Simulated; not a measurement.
# C: energy over volume and cell shape

How does the energy of C (P6_3/mmc, No. 194; 4 atoms in the cell) change over two coordinates at once? A grid of runs gives the map.

A COD entry behind a cell of this session may itself be a prediction, so a difference from it is no test against experiment.

Method: DFT LDA, scalar-relativistic, plane waves, PAW.

16 further runs of the same task are left out: 16 set aside as unsound or not needed.

### 1 The system as given

Symmetry: P6_3/mmc, No. 194, hexagonal system. The conventional cell has a = 2.483 Å, b = 2.483 Å, c = 4.136 Å, α = 90.00°, β = 90.00°, γ = 120.00°. C (site symmetry 3m) is surrounded by 4 C at 1.52 to 1.55 Å.

Structure file:

```
C
1.0
     2.48311    0.00000    0.00000
    -1.24155    2.15043    0.00000
     0.00000    0.00000    4.13591
C
4
Direct
  0.33333 0.66667 0.06283
  0.66667 0.33333 0.56283
  0.33333 0.66667 0.43717
  0.66667 0.33333 0.93717
```

It is the result of an earlier relaxation at this level (volume 5.52 Å³/atom; gap on the mesh: 3.03 eV).

### 2 The zero of the map

The input, input.yaml:

```yaml
crystal:
  lattice:
    - [2.4831064202, 0.0, 0.0]
    - [-1.2415532101, 2.1504332402, 0.0]
    - [0.0, 0.0, 4.1359115932]
  atoms:
    - { symbol: C, position: [0.3333333333, 0.6666666667, 0.0628256308] }
    - { symbol: C, position: [0.6666666667, 0.3333333333, 0.5628256308] }
    - { symbol: C, position: [0.3333333333, 0.6666666667, 0.4371743692] }
    - { symbol: C, position: [0.6666666667, 0.3333333333, 0.9371743692] }
basis:
  ecutwfc: 520.0
kpoints:
  mp_grid: { grid: [12, 12, 6] }
hamiltonian:
  xc: lda
  pseudopotentials: { kind: paw, paw: { folder: soft_1 } }
scf:
  occupations: { method: gaussian, width: 0.05 }
output:
  forces: true
  stress: true
  eigenvalues: true
  write_density: true
  write_potential: true
  elf: true
  volumetric_format: npy
```

Command:

```
$ dft run input.yaml --threads 1 --pin off --max-ram 2048MiB --backend cpu --events-out ev --progress --plain --runs-dir out
```

Standard output, shortened:

```text
Warning: <dir> the record states the generating functional pbe (its physics header spells it `PBE`), which answers neither for hamiltonian.xc's functional nor for the lda family's — results may be inconsistent (PPs are generated against a specific XC)
Warning: RAYON_NUM_THREADS=1 ignored (pool sized by the plan → 1); use --threads N
[...]
Pseudopotentials: kind: paw
Pseudopotential: C, paw, valence charge 4, recommended cutoff 420 eV (normal), <dir>
Functional definition: SPW92
[...]
Crystal: 4 atoms, lattice volume = 22.085 Å³
Basis set: ecut = 520 eV, 585 PW (Γ)
Bands: 12, of which v1, the nominal top of the filled ones, is band 8 counted from 1 (7 counted from 0)
Symmetry: 24 space group operations
Space group: P63/mmc (ITA 194), of the structure as read, at distance tolerance 2.8e-5 Å
k-points: 76 of 864
[...]
SCF iter   1: F=—  HF=-973.349187 eV  |F-HF|=—  |Δ(HF+E_count)|=         —  Δρ=1.46e-1  dr2=3.37e0  ethr=3.10e-3  ⟨swp⟩=5.1  Hψ=4932  notcnv=0
[...]
SCF iter   6: F=-971.890166 eV  HF=-971.890166 eV  |F-HF|=1.33e-10  |Δ(HF+E_count)|=   5.26e-9  Δρ=2.49e-6  dr2=4.81e-10  ethr=3.47e-10  ⟨swp⟩=6.0  Hψ=4717  notcnv=0
[...]
SCF converged after 6 iterations
Free energy (F): -971.890166 eV
[...]
E sigma→0 (E₀):  -971.890166 eV
Fermi energy:    15.400361 eV
[...]
--- Forces (eV/Å), atoms counted from 1 ---
  atom   1  C     -0.00000000    -0.00000000     0.00074456
  atom   2  C     -0.00000000     0.00000000     0.00074456
  atom   3  C      0.00000000    -0.00000000    -0.00074456
  atom   4  C     -0.00000000     0.00000000    -0.00074456
[...]
--- Stress (GPa, compression-positive) ---
       -0.006121      -0.000000       0.000000
       -0.000000      -0.006121      -0.000000
        0.000000      -0.000000      -0.015238
  P = ⅓ Tr σ = -0.0092 GPa (-0.092 kbar)
--- Band table (eV; the first three rows and the last of 76) ---
  k-point 0: bands = ["-8.1368", "-2.3505", "-0.1255", "10.7307", "10.7307", "13.3660", "13.8834", "13.8834", "18.8597", "18.8597", "19.2333", "22.4977"]
[...]
```

Run time: 3.9 s. Hardware: 1 thread of Arm Neoverse N1, shared host; peak memory 0.28 GiB.

Density in a lattice plane of the grid's cell (edges 2.48 and 4.14 Å, at 0.333 of the third edge), which holds C.

Ten even steps from ' ' (0.17 e/Å³) to '@' (1.79 e/Å³):
```
==--::::--++##@@@@%%@@@@%%**
--::....::--++%%@@@@@@@@##++
....    ..::==**%%@@@@%%++--
..        ..--++##@@%%**==::
          ..::==**%%%%**==::
..        ..--++##@@%%**==::
....    ..::==**%%@@@@%%++--
--::....::--++%%@@@@@@@@##++
==--::::--++##@@@@@@@@@@%%**
====----==++##%%@@@@@@@@%%**
==------====++**######****++
----------------------------
..::::::::::................
............                
  ........                  
............                
..::::::::..................
----------------------------
====----====++**######****++
++==----==++##%%@@@@@@@@%%**
```
Columns run along the first of these edges and rows up along the second, over one cell in 14 and 20 even steps from the bottom left corner. Atoms in the plane (fractional): C at (0.67, 0.56), C at (0.67, 0.94).

ELF in the same plane.

Ten even steps from '0' (0.04) to '9' (0.92):
```
86557875100268
64345664200257
42123566555565
21001367899875
20001368999975
21001367899875
42123566555565
64345664201357
76557875200268
87667886412478
76567887544678
65555666545566
44444443322334
23443211000011
23443210000001
23443211000011
44444443333334
65555666555566
86567887644688
87667886311478
```
Columns run along the first of these edges and rows up along the second, over one cell in 14 and 20 even steps from the bottom left corner. Atoms in the plane (fractional): C at (0.67, 0.56), C at (0.67, 0.94).

Both are smooth fields of the valence electrons: close to the nuclei they are not physical.

Outside the cores ELF peaks at 0.94 on the C–C line, 0.8 Å from C.

### 3 Plan of the scan

The energy is mapped over volume and the cell's shape.

First coordinate, volume per atom: 7 values from 4.859 to 6.184 Å³. Second coordinate, c/a of the conventional cell: 7 values from 1.389 to 1.998.

Relaxed at each point: the atoms inside the fixed cell. Energies count from the relaxed crystal. Points are written as (first, second).

Of the runs on the grid, 8 are shown in the steps below; the others differ only in the two coordinates.

### 4 The run at (5.300 Å³, 1.998)

Edit input.yaml of step 2 so:

```diff
@@ -2,5 +2,5 @@
   lattice:
-    - [2.4831064202, 0.0, 0.0]
-    - [-1.2415532101, 2.1504332402, 0.0]
-    - [0.0, 0.0, 4.1359115932]
+    - [2.3053100123, 0.0, 0.0]
+    - [-1.1526550061, 1.9964570342, 0.0]
+    - [0.0, 0.0, 4.6062399355]
   atoms:
@@ -23,5 +23,5 @@
   eigenvalues: true
-  write_density: true
-  write_potential: true
-  elf: true
-  volumetric_format: npy
+relax:
+  adjacent_minimum: "off"
+  f_tol: 0.01
+  max_steps: 30
```

Command:

```
$ dft run input.yaml --threads 1 --pin off --max-ram 2048MiB --backend cpu --events-out ev --progress --plain --runs-dir out
```

Standard output, shortened:

```text
Warning: <dir> the record states the generating functional pbe (its physics header spells it `PBE`), which answers neither for hamiltonian.xc's functional nor for the lda family's — results may be inconsistent (PPs are generated against a specific XC)
Warning: output.stress: scf.convergence.dr2_threshold = 1e-7 eV (the SCF's general default) is looser than the 4e-10 eV advised for a printed stress (1e-10 eV for each atom of the cell: 4). What an SCF threshold leaves in a stress goes as its square root, and in the free energy as the [...]
Warning: RAYON_NUM_THREADS=1 ignored (pool sized by the plan → 1); use --threads N
[...]
[... 3 set-up lines as earlier in the session ...]
[...]
Crystal: 4 atoms, lattice volume = 21.200 Å³
Basis set: ecut = 520 eV, 623 PW (Γ)
Bands: 12, of which v1, the nominal top of the filled ones, is band 8 counted from 1 (7 counted from 0)
[... 2 set-up lines as earlier in the session ...]
k-points: 76 of 864
[...]
E sigma→0 (E₀):  -969.886236 eV
Entropy (-TS):   -0.000065 eV (-0.016 meV/atom)
Fermi energy:    14.628912 eV
[...]
--- Forces (eV/Å), atoms counted from 1 ---
  atom   1  C     -0.00000000     0.00000000     0.00006608
  atom   2  C      0.00000000    -0.00000000     0.00006608
  atom   3  C     -0.00000000     0.00000000    -0.00006608
  atom   4  C     -0.00000000     0.00000000    -0.00006608
[...]
--- Stress (GPa, compression-positive) ---
      119.564006       0.000000      -0.000000
        0.000000     119.564006       0.000000
       -0.000000       0.000000    -106.313993
  P = ⅓ Tr σ = 44.2713 GPa (442.713 kbar)
--- Band table (eV; the first three rows and the last of 76) ---
  k-point 0: bands = ["-8.1658", "-4.5774", "0.3660", "13.0950", "13.0950", "13.4114", "14.4635", "14.6289", "14.6289", "22.0774", "22.0774", "24.7293"]
[...]
--- Relaxed structure (5 steps of the walk, 5 accepted, 0 SCFs on fresh bases) ---
  F+E_penalty+E_count = -969.88626883 eV   max|allowed force component| = 6.608e-5 eV/Å
  atoms:
    - { symbol: C, position: [0.3333333333333333, 0.6666666666666665, 0.05984222747382468] }
    - { symbol: C, position: [0.6666666666666666, 0.33333333333333326, 0.5598422274738247] }
    - { symbol: C, position: [0.3333333333333333, 0.6666666666666665, 0.44015777252617533] }
    - { symbol: C, position: [0.6666666666666666, 0.33333333333333326, 0.9401577725261755] }
```

It took 12 s on 1 thread of Arm Neoverse N1, shared host; peak memory 0.28 GiB.

Step by step:

| step | energy from step 1 (eV/cell) | largest force component (eV/Å) |
| --- | --- | --- |
| 1 | 0.0000 | 0.6633 |
| 2 | -0.0093 | 0.4536 |
| 3 | -0.0178 | 0.0271 |
| 4 | -0.0179 | 0.0158 |
| 5 | -0.0179 | 0.0001 |

Step 1 is the start.

That is 501 meV/atom from the zero.

### 5 Grid point (6.184 Å³, 1.998)

Edit input.yaml of step 4 so:

```diff
@@ -2,5 +2,5 @@
   lattice:
-    - [2.3053100123, 0.0, 0.0]
-    - [-1.1526550061, 1.9964570342, 0.0]
-    - [0.0, 0.0, 4.6062399355]
+    - [2.4269483858, 0.0, 0.0]
+    - [-1.2134741929, 2.1017989558, 0.0]
+    - [0.0, 0.0, 4.8492855698]
   atoms:
```

Command:

```
$ dft run input.yaml --threads 1 --pin off --max-ram 2048MiB --backend cpu --events-out ev --progress --plain --runs-dir out
```

Standard output, shortened:

```text
Warning: <dir> the record states the generating functional pbe (its physics header spells it `PBE`), which answers neither for hamiltonian.xc's functional nor for the lda family's — results may be inconsistent (PPs are generated against a specific XC)
Warning: output.stress: scf.convergence.dr2_threshold = 1e-7 eV (the SCF's general default) is looser than the 4e-10 eV advised for a printed stress (1e-10 eV for each atom of the cell: 4). What an SCF threshold leaves in a stress goes as its square root, and in the free energy as the [...]
Warning: RAYON_NUM_THREADS=1 ignored (pool sized by the plan → 1); use --threads N
[...]
[... 3 set-up lines as earlier in the session ...]
[...]
Crystal: 4 atoms, lattice volume = 24.736 Å³
Basis set: ecut = 520 eV, 673 PW (Γ)
Bands: 12, of which v1, the nominal top of the filled ones, is band 8 counted from 1 (7 counted from 0)
[... 1 set-up line as earlier in the session ...]
Space group: P63/mmc (ITA 194), of the structure as read, at distance tolerance 2.9e-5 Å
k-points: 76 of 864
[...]
E sigma→0 (E₀):  -970.575093 eV
Entropy (-TS):   -0.000304 eV (-0.076 meV/atom)
Fermi energy:    11.997298 eV
[...]
--- Forces (eV/Å), atoms counted from 1 ---
  atom   1  C      0.00000000    -0.00000000    -0.00046279
  atom   2  C      0.00000000     0.00000000    -0.00046279
  atom   3  C     -0.00000000    -0.00000000     0.00046279
  atom   4  C      0.00000000     0.00000000     0.00046279
[...]
--- Stress (GPa, compression-positive) ---
       16.296601       0.000000       0.000000
        0.000000      16.296601       0.000000
        0.000000       0.000000      44.729696
  P = ⅓ Tr σ = 25.7743 GPa (257.743 kbar)
--- Band table (eV; the first three rows and the last of 76) ---
  k-point 0: bands = ["-9.4281", "-6.9320", "0.3081", "8.3685", "8.3685", "8.4745", "8.9880", "8.9880", "18.7600", "19.5222", "19.5222", "20.6542"]
[...]
--- Relaxed structure (10 steps of the walk, 10 accepted, 0 SCFs on fresh bases) ---
  F+E_penalty+E_count = -970.57524504 eV   max|allowed force component| = 4.628e-4 eV/Å
  atoms:
    - { symbol: C, position: [0.33333333333333337, 0.6666666666666667, -0.013379076500584015] }
    - { symbol: C, position: [0.6666666666666667, 0.33333333333333337, 0.48662092349941594] }
    - { symbol: C, position: [0.33333333333333337, 0.6666666666666667, 0.513379076500584] }
    - { symbol: C, position: [0.6666666666666667, 0.33333333333333337, 1.013379076500584] }
```

Run time: 29 s. Hardware: 1 thread of Arm Neoverse N1, shared host; peak memory 0.29 GiB.

Step by step:

| step | E - E(step 1) (eV/cell) | largest force component (eV/Å) |
| --- | --- | --- |
| 1 | 0.0000 | 2.1293 |
| 2 | -0.1415 | 1.4325 |
| 3 | -0.3105 | 0.8881 |
| 4 | -0.5053 | 0.7740 |
| 5 | -0.6485 | 0.1062 |
| 6 | -0.6729 | 0.1329 |
| 7 | -0.6740 | 0.1145 |
| 8 | -0.6771 | 0.0156 |
| 9 | -0.6771 | 0.0156 |
| 10 | -0.6771 | 0.0005 |

Step 1 is the start.

Energy on the map's scale: 329 meV/atom.

### 6 The run at (4.859 Å³, 1.998)

Edit input.yaml of step 5 so:

```diff
@@ -2,5 +2,5 @@
   lattice:
-    - [2.4269483858, 0.0, 0.0]
-    - [-1.2134741929, 2.1017989558, 0.0]
-    - [0.0, 0.0, 4.8492855698]
+    - [2.2395100358, 0.0, 0.0]
+    - [-1.1197550179, 1.939472583, 0.0]
+    - [0.0, 0.0, 4.4747650025]
   atoms:
```

Command:

```
$ dft run input.yaml --threads 1 --pin off --max-ram 2048MiB --backend cpu --events-out ev --progress --plain --runs-dir out
```

Standard output, shortened:

```text
Warning: <dir> the record states the generating functional pbe (its physics header spells it `PBE`), which answers neither for hamiltonian.xc's functional nor for the lda family's — results may be inconsistent (PPs are generated against a specific XC)
Warning: output.stress: scf.convergence.dr2_threshold = 1e-7 eV (the SCF's general default) is looser than the 4e-10 eV advised for a printed stress (1e-10 eV for each atom of the cell: 4). What an SCF threshold leaves in a stress goes as its square root, and in the free energy as the [...]
Warning: RAYON_NUM_THREADS=1 ignored (pool sized by the plan → 1); use --threads N
[...]
[... 3 set-up lines as earlier in the session ...]
[...]
Crystal: 4 atoms, lattice volume = 19.436 Å³
Basis set: ecut = 520 eV, 503 PW (Γ)
Bands: 12, of which v1, the nominal top of the filled ones, is band 8 counted from 1 (7 counted from 0)
[... 1 set-up line as earlier in the session ...]
Space group: P63/mmc (ITA 194), of the structure as read, at distance tolerance 2.7e-5 Å
k-points: 76 of 864
[...]
Free energy (F): -969.142581 eV
[...]
E sigma→0 (E₀):  -969.142548 eV
Entropy (-TS):   -0.000065 eV (-0.016 meV/atom)
Fermi energy:    16.876429 eV
[...]
--- Forces (eV/Å), atoms counted from 1 ---
  atom   1  C     -0.00000000     0.00000000    -0.00846040
  atom   2  C      0.00000000    -0.00000000    -0.00846040
  atom   3  C      0.00000000     0.00000000     0.00846040
  atom   4  C      0.00000000    -0.00000000     0.00846040
[...]
--- Stress (GPa, compression-positive) ---
      189.068405      -0.000000       0.000000
       -0.000000     189.068405       0.000000
        0.000000       0.000000     -95.483125
  P = ⅓ Tr σ = 94.2179 GPa (942.179 kbar)
--- Band table (eV; the first three rows and the last of 76) ---
  k-point 0: bands = ["-7.6324", "-3.5726", "0.7714", "14.2223", "15.0154", "15.0154", "16.7255", "16.8764", "16.8764", "24.0009", "24.0009", "27.1665"]
[...]
--- Relaxed structure (4 steps of the walk, 4 accepted, 0 SCFs on fresh bases) ---
  F+E_penalty+E_count = -969.14258066 eV   max|allowed force component| = 8.460e-3 eV/Å
  atoms:
    - { symbol: C, position: [0.3333333333333333, 0.6666666666666666, 0.06427847025103109] }
    - { symbol: C, position: [0.6666666666666666, 0.3333333333333333, 0.5642784702510312] }
    - { symbol: C, position: [0.3333333333333333, 0.6666666666666666, 0.435721529748969] }
    - { symbol: C, position: [0.6666666666666666, 0.3333333333333333, 0.9357215297489689] }
```

Wall time 9.3 s (1 thread of Arm Neoverse N1, shared host); peak memory 0.28 GiB.

Relaxation path:

| step | energy from step 1 (eV/cell) | largest force component (eV/Å) |
| --- | --- | --- |
| 1 | 0.0000 | 0.3975 |
| 2 | -0.0027 | 0.2760 |
| 3 | -0.0051 | 0.0085 |
| 4 | -0.0051 | 0.0085 |

Step 1 is the start.

On the map this point reads 687 meV/atom.

### 7 Point (5.300 Å³, 1.881)

Edit input.yaml of step 6 so:

```diff
@@ -2,5 +2,5 @@
   lattice:
-    - [2.2395100358, 0.0, 0.0]
-    - [-1.1197550179, 1.939472583, 0.0]
-    - [0.0, 0.0, 4.4747650025]
+    - [2.3523970737, 0.0, 0.0]
+    - [-1.1761985369, 2.0372356257, 0.0]
+    - [0.0, 0.0, 4.4236826972]
   atoms:
```

Command:

```
$ dft run input.yaml --threads 1 --pin off --max-ram 2048MiB --backend cpu --events-out ev --progress --plain --runs-dir out
```

Standard output, shortened:

```text
[...]
relax step   4: F+E_penalty+E_count = -970.93420396 eV  Δ(F+E_penalty+E_count) = +2.274e-13 eV  max|allowed force component| = 7.687e-4 eV/Å  Δτ_max = 0.0000 Å  (6 SCF iters, accepted)
SCF converged after 6 iterations
Free energy (F): -970.934204 eV
[...]
E sigma→0 (E₀):  -970.934204 eV
Fermi energy:    15.592999 eV
[...]
--- Forces (eV/Å), atoms counted from 1 ---
  atom   1  C     -0.00000000     0.00000000    -0.00076870
  atom   2  C      0.00000000    -0.00000000    -0.00076870
  atom   3  C     -0.00000000     0.00000000     0.00076870
  atom   4  C      0.00000000    -0.00000000     0.00076870
[...]
--- Stress (GPa, compression-positive) ---
       83.888981      -0.000000      -0.000000
       -0.000000      83.888981       0.000000
        0.000000       0.000000     -78.728619
  P = ⅓ Tr σ = 29.6831 GPa (296.831 kbar)
--- Band table (eV; the first three rows and the last of 76) ---
  k-point 0: bands = ["-8.0229", "-3.6712", "0.2510", "12.6212", "12.6212", "13.6126", "14.6986", "14.6986", "16.4865", "21.2453", "21.2453", "24.6333"]
[...]
--- Relaxed structure (4 steps of the walk, 4 accepted, 0 SCFs on fresh bases) ---
  F+E_penalty+E_count = -970.93420396 eV   max|allowed force component| = 7.687e-4 eV/Å
  atoms:
    - { symbol: C, position: [0.33333333333333337, 0.6666666666666667, 0.062336553792095316] }
    - { symbol: C, position: [0.6666666666666666, 0.33333333333333337, 0.5623365537920954] }
    - { symbol: C, position: [0.33333333333333337, 0.6666666666666667, 0.4376634462079048] }
    - { symbol: C, position: [0.6666666666666666, 0.33333333333333337, 0.9376634462079046] }
```

It took 10 s on 1 thread of Arm Neoverse N1, shared host; peak memory 0.28 GiB.

That is 239 meV/atom from the zero.

### 8 The run at (6.184 Å³, 1.881)

Edit input.yaml of step 7 so:

```diff
@@ -2,5 +2,5 @@
   lattice:
-    - [2.3523970737, 0.0, 0.0]
-    - [-1.1761985369, 2.0372356257, 0.0]
-    - [0.0, 0.0, 4.4236826972]
+    - [2.4765199694, 0.0, 0.0]
+    - [-1.2382599847, 2.1447292065, 0.0]
+    - [0.0, 0.0, 4.6570958024]
   atoms:
```

Command:

```
$ dft run input.yaml --threads 1 --pin off --max-ram 2048MiB --backend cpu --events-out ev --progress --plain --runs-dir out
```

Standard output, shortened:

```text
Warning: <dir> the record states the generating functional pbe (its physics header spells it `PBE`), which answers neither for hamiltonian.xc's functional nor for the lda family's — results may be inconsistent (PPs are generated against a specific XC)
Warning: output.stress: scf.convergence.dr2_threshold = 1e-7 eV (the SCF's general default) is looser than the 4e-10 eV advised for a printed stress (1e-10 eV for each atom of the cell: 4). What an SCF threshold leaves in a stress goes as its square root, and in the free energy as the [...]
Warning: RAYON_NUM_THREADS=1 ignored (pool sized by the plan → 1); use --threads N
[...]
[... 3 set-up lines as earlier in the session ...]
[...]
Crystal: 4 atoms, lattice volume = 24.736 Å³
Basis set: ecut = 520 eV, 659 PW (Γ)
Bands: 12, of which v1, the nominal top of the filled ones, is band 8 counted from 1 (7 counted from 0)
[... 2 set-up lines as earlier in the session ...]
k-points: 76 of 864
[...]
SCF converged after 6 iterations
Free energy (F): -970.840469 eV
[...]
E sigma→0 (E₀):  -970.840469 eV
Fermi energy:    12.408742 eV
[...]
--- Forces (eV/Å), atoms counted from 1 ---
  atom   1  C      0.00000000    -0.00000000     0.00813474
  atom   2  C      0.00000000    -0.00000000     0.00813474
  atom   3  C     -0.00000000    -0.00000000    -0.00813474
  atom   4  C     -0.00000000     0.00000000    -0.00813474
[...]
--- Stress (GPa, compression-positive) ---
        1.239115       0.000000       0.000000
       -0.000000       1.239115       0.000000
        0.000000       0.000000     -93.624036
  P = ⅓ Tr σ = -30.3819 GPa (-303.819 kbar)
--- Band table (eV; the first three rows and the last of 76) ---
  k-point 0: bands = ["-8.8244", "-5.2966", "-0.4333", "9.7673", "9.7673", "11.3102", "11.3102", "11.9910", "12.8265", "18.1788", "18.1788", "20.7343"]
[...]
--- Relaxed structure (5 steps of the walk, 5 accepted, 0 SCFs on fresh bases) ---
  F+E_penalty+E_count = -970.84046925 eV   max|allowed force component| = 8.135e-3 eV/Å
  atoms:
    - { symbol: C, position: [0.33333333333333326, 0.6666666666666665, 0.055831160673803615] }
    - { symbol: C, position: [0.6666666666666665, 0.33333333333333326, 0.5558311606738037] }
    - { symbol: C, position: [0.33333333333333326, 0.6666666666666665, 0.44416883932619633] }
    - { symbol: C, position: [0.6666666666666665, 0.33333333333333326, 0.9441688393261962] }
```

Wall time 13 s (1 thread of Arm Neoverse N1, shared host); peak memory 0.29 GiB.

Step by step:

```csv
step,energy from step 1 (eV/cell),largest force component (eV/Å)
1,0.0000,1.2204
2,-0.0442,0.7612
3,-0.0750,0.0796
4,-0.0754,0.0081
5,-0.0754,0.0081
```

Step 1 is the start.

On the map this point reads 262 meV/atom.

(Continued in part 2 of 2.)
